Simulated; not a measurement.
## Molecular dynamics of Cu₇Si₄Se₁₂, charge -1

The input (input.yaml):

```yaml
accuracy: low
crystal:
  lattice:
    - [1.229941, 5.920458, 6.404744]
    - [1.229941, -5.920458, 6.404744]
    - [6.737686, 0.0, 0.0]
  atoms:
    - { symbol: Si, position: [0.668971, 0.8273868, 0.27130073] }
    - { symbol: Si, position: [0.57663348, 0.43249907, 0.51622385] }
    - { symbol: Cu, position: [1.02479774, 0.51936587, 0.29650176] }
    - { symbol: Cu, position: [0.32700595, 0.18325913, 0.21350107] }
    - { symbol: Cu, position: [0.91202279, 0.09101002, 0.49142644] }
    - { symbol: Se, position: [0.1411581, 0.99516754, 0.29494679] }
    - { symbol: Se, position: [0.23767284, 0.40945291, 0.04244247] }
    - { symbol: Se, position: [0.55876549, 0.04679986, 0.11293057] }
    - { symbol: Se, position: [0.79409086, 0.32741565, 0.33940245] }
    - { symbol: Se, position: [0.96945813, 0.16090615, 0.81013376] }
    - { symbol: Se, position: [0.379002, 0.23020402, 0.56016118] }
    - { symbol: Si, position: [0.17192181, 0.34884941, 0.73689678] }
    - { symbol: Si, position: [0.10307946, 0.94724665, -0.00926644] }
    - { symbol: Cu, position: [0.57253727, -0.14443189, 0.91354632] }
    - { symbol: Cu, position: [0.74187688, 0.25407627, 0.02880107] }
    - { symbol: Cu, position: [0.84883091, 0.68359696, 0.76998361] }
    - { symbol: Cu, position: [0.4119349, 0.60354833, -0.0210082] }
    - { symbol: Se, position: [0.66627267, 0.47297658, 0.80283026] }
    - { symbol: Se, position: [0.71401918, 0.90798223, 0.5582079] }
    - { symbol: Se, position: [0.08294185, 0.58120412, 0.578258] }
    - { symbol: Se, position: [0.29987186, 0.84188937, 0.79355668] }
    - { symbol: Se, position: [0.47469846, 0.64025495, 0.30691848] }
    - { symbol: Se, position: [0.90874739, 0.72715557, 0.08156453] }
total_charge: -1
basis:
  ecutwfc: 420.0
kpoints:
  mp_grid: { grid: [1, 1, 2] }
hamiltonian:
  xc: pbe
scf:
  occupations: { method: fermi_dirac, width: 0.05 }
  lower_state_search: "off"
md:
  timestep: 2
  n_steps: 280
  ensemble: nvt_langevin
  temperature: 910.0
  initial_velocities: maxwell_boltzmann
  seed: 638819
  friction: 0.02
```

Run as:

```bash
$ dft run input.yaml --threads 2 --pin off --max-ram 5120MiB --backend cpu --events-out ev --progress --plain --runs-dir out
```

It goes on from the last frame of an earlier run, with new velocities.

Output, in part (step lines):

```
md step     0: t =     0.00 fs  T =   870.4 K  F+E_penalty+E_count = -114544.96448669 eV  E_kin = 2.587785 eV  (15 SCF iters)
md step     1: t =     2.00 fs  T =   820.1 K  F+E_penalty+E_count = -114544.94532865 eV  E_kin = 2.438159 eV  (10 SCF iters)
md step     2: t =     4.00 fs  T =   862.3 K  F+E_penalty+E_count = -114544.90433410 eV  E_kin = 2.563732 eV  (12 SCF iters)
md step     3: t =     6.00 fs  T =   800.0 K  F+E_penalty+E_count = -114544.83795733 eV  E_kin = 2.378362 eV  (12 SCF iters)
md step     4: t =     8.00 fs  T =   748.2 K  F+E_penalty+E_count = -114544.75031551 eV  E_kin = 2.224397 eV  (12 SCF iters)
md step     5: t =    10.00 fs  T =   688.0 K  F+E_penalty+E_count = -114544.65212199 eV  E_kin = 2.045550 eV  (10 SCF iters)
md step     6: t =    12.00 fs  T =   654.0 K  F+E_penalty+E_count = -114544.55155962 eV  E_kin = 1.944189 eV  (9 SCF iters)
md step     7: t =    14.00 fs  T =   579.7 K  F+E_penalty+E_count = -114544.45242748 eV  E_kin = 1.723347 eV  (9 SCF iters)
[... lines left out ...]
md step   280: t =   560.00 fs  T =   762.0 K  F+E_penalty+E_count = -114543.51450079 eV  E_kin = 2.265311 eV  (10 SCF iters)
```

The steps, from the saved trajectory:

```json
{"time (fs)": "0.0", "T (K)": "870", "potential energy less start (eV)": "0.000"}
{"time (fs)": "18.0", "T (K)": "572", "potential energy less start (eV)": "0.636"}
{"time (fs)": "36.0", "T (K)": "873", "potential energy less start (eV)": "0.978"}
{"time (fs)": "54.0", "T (K)": "903", "potential energy less start (eV)": "1.450"}
{"time (fs)": "72.0", "T (K)": "698", "potential energy less start (eV)": "0.832"}
{"time (fs)": "90.0", "T (K)": "1007", "potential energy less start (eV)": "0.793"}
{"time (fs)": "108.0", "T (K)": "880", "potential energy less start (eV)": "1.273"}
{"time (fs)": "126.0", "T (K)": "855", "potential energy less start (eV)": "1.717"}
{"time (fs)": "144.0", "T (K)": "875", "potential energy less start (eV)": "1.525"}
{"time (fs)": "162.0", "T (K)": "994", "potential energy less start (eV)": "0.881"}
{"time (fs)": "180.0", "T (K)": "1004", "potential energy less start (eV)": "1.090"}
{"time (fs)": "198.0", "T (K)": "907", "potential energy less start (eV)": "1.793"}
{"time (fs)": "216.0", "T (K)": "960", "potential energy less start (eV)": "2.153"}
{"time (fs)": "234.0", "T (K)": "1167", "potential energy less start (eV)": "1.985"}
{"time (fs)": "252.0", "T (K)": "1122", "potential energy less start (eV)": "1.527"}
{"time (fs)": "270.0", "T (K)": "1170", "potential energy less start (eV)": "2.194"}
{"time (fs)": "288.0", "T (K)": "1136", "potential energy less start (eV)": "1.953"}
{"time (fs)": "306.0", "T (K)": "966", "potential energy less start (eV)": "2.298"}
{"time (fs)": "324.0", "T (K)": "1087", "potential energy less start (eV)": "1.864"}
{"time (fs)": "342.0", "T (K)": "1220", "potential energy less start (eV)": "1.281"}
{"time (fs)": "360.0", "T (K)": "857", "potential energy less start (eV)": "1.200"}
{"time (fs)": "378.0", "T (K)": "1033", "potential energy less start (eV)": "1.341"}
{"time (fs)": "396.0", "T (K)": "955", "potential energy less start (eV)": "0.977"}
{"time (fs)": "414.0", "T (K)": "835", "potential energy less start (eV)": "1.213"}
{"time (fs)": "432.0", "T (K)": "963", "potential energy less start (eV)": "1.009"}
{"time (fs)": "450.0", "T (K)": "947", "potential energy less start (eV)": "0.881"}
{"time (fs)": "468.0", "T (K)": "1000", "potential energy less start (eV)": "0.781"}
{"time (fs)": "486.0", "T (K)": "792", "potential energy less start (eV)": "0.901"}
{"time (fs)": "504.0", "T (K)": "829", "potential energy less start (eV)": "0.708"}
{"time (fs)": "522.0", "T (K)": "1160", "potential energy less start (eV)": "0.341"}
{"time (fs)": "540.0", "T (K)": "1036", "potential energy less start (eV)": "0.950"}
{"time (fs)": "558.0", "T (K)": "805", "potential energy less start (eV)": "1.434"}
```

All steps were run. A run of 0.56 ps of so small a system gives no equilibrium averages. Limits of this set-up: coarse k mesh, low accuracy level, charged cell in a uniform background, uncorrected.

Mean squared displacements from the first frame to the last, about the centre of mass: Si 0.09 Å², Cu 0.26 Å², Se 0.09 Å².

Last frame:

```xyz
23
Lattice="1.2299 5.9205 6.4047 1.2299 -5.9205 6.4047 6.7377 0.0000 0.0000" Properties=species:S:1:pos:R:3
Si 4.278 -0.747 9.854
Si 4.913 1.194 6.308
Cu 3.882 3.128 10.642
Cu 2.286 1.076 3.300
Cu 5.159 4.917 6.199
Se 3.863 -4.837 7.360
Se 1.266 -0.903 4.099
Se 1.886 3.235 4.102
Se 3.966 3.092 7.107
Se 7.382 5.183 7.434
Se 4.776 1.127 4.111
Si 5.874 -0.877 3.514
Si 1.794 -4.716 6.668
Cu 6.687 3.916 2.809
Cu 1.488 3.048 6.641
Cu 6.901 1.128 9.301
Cu 1.322 -0.732 6.464
Se 7.051 1.185 7.126
Se 6.460 -1.047 10.411
Se 5.105 -2.776 4.198
Se 7.103 -3.075 7.020
Se 4.045 -0.891 7.334
Se 2.642 0.827 10.673
```

Time of the run: 36 min on 2 threads of Arm Neoverse V2 (shared host), peak memory 1.3 GiB.
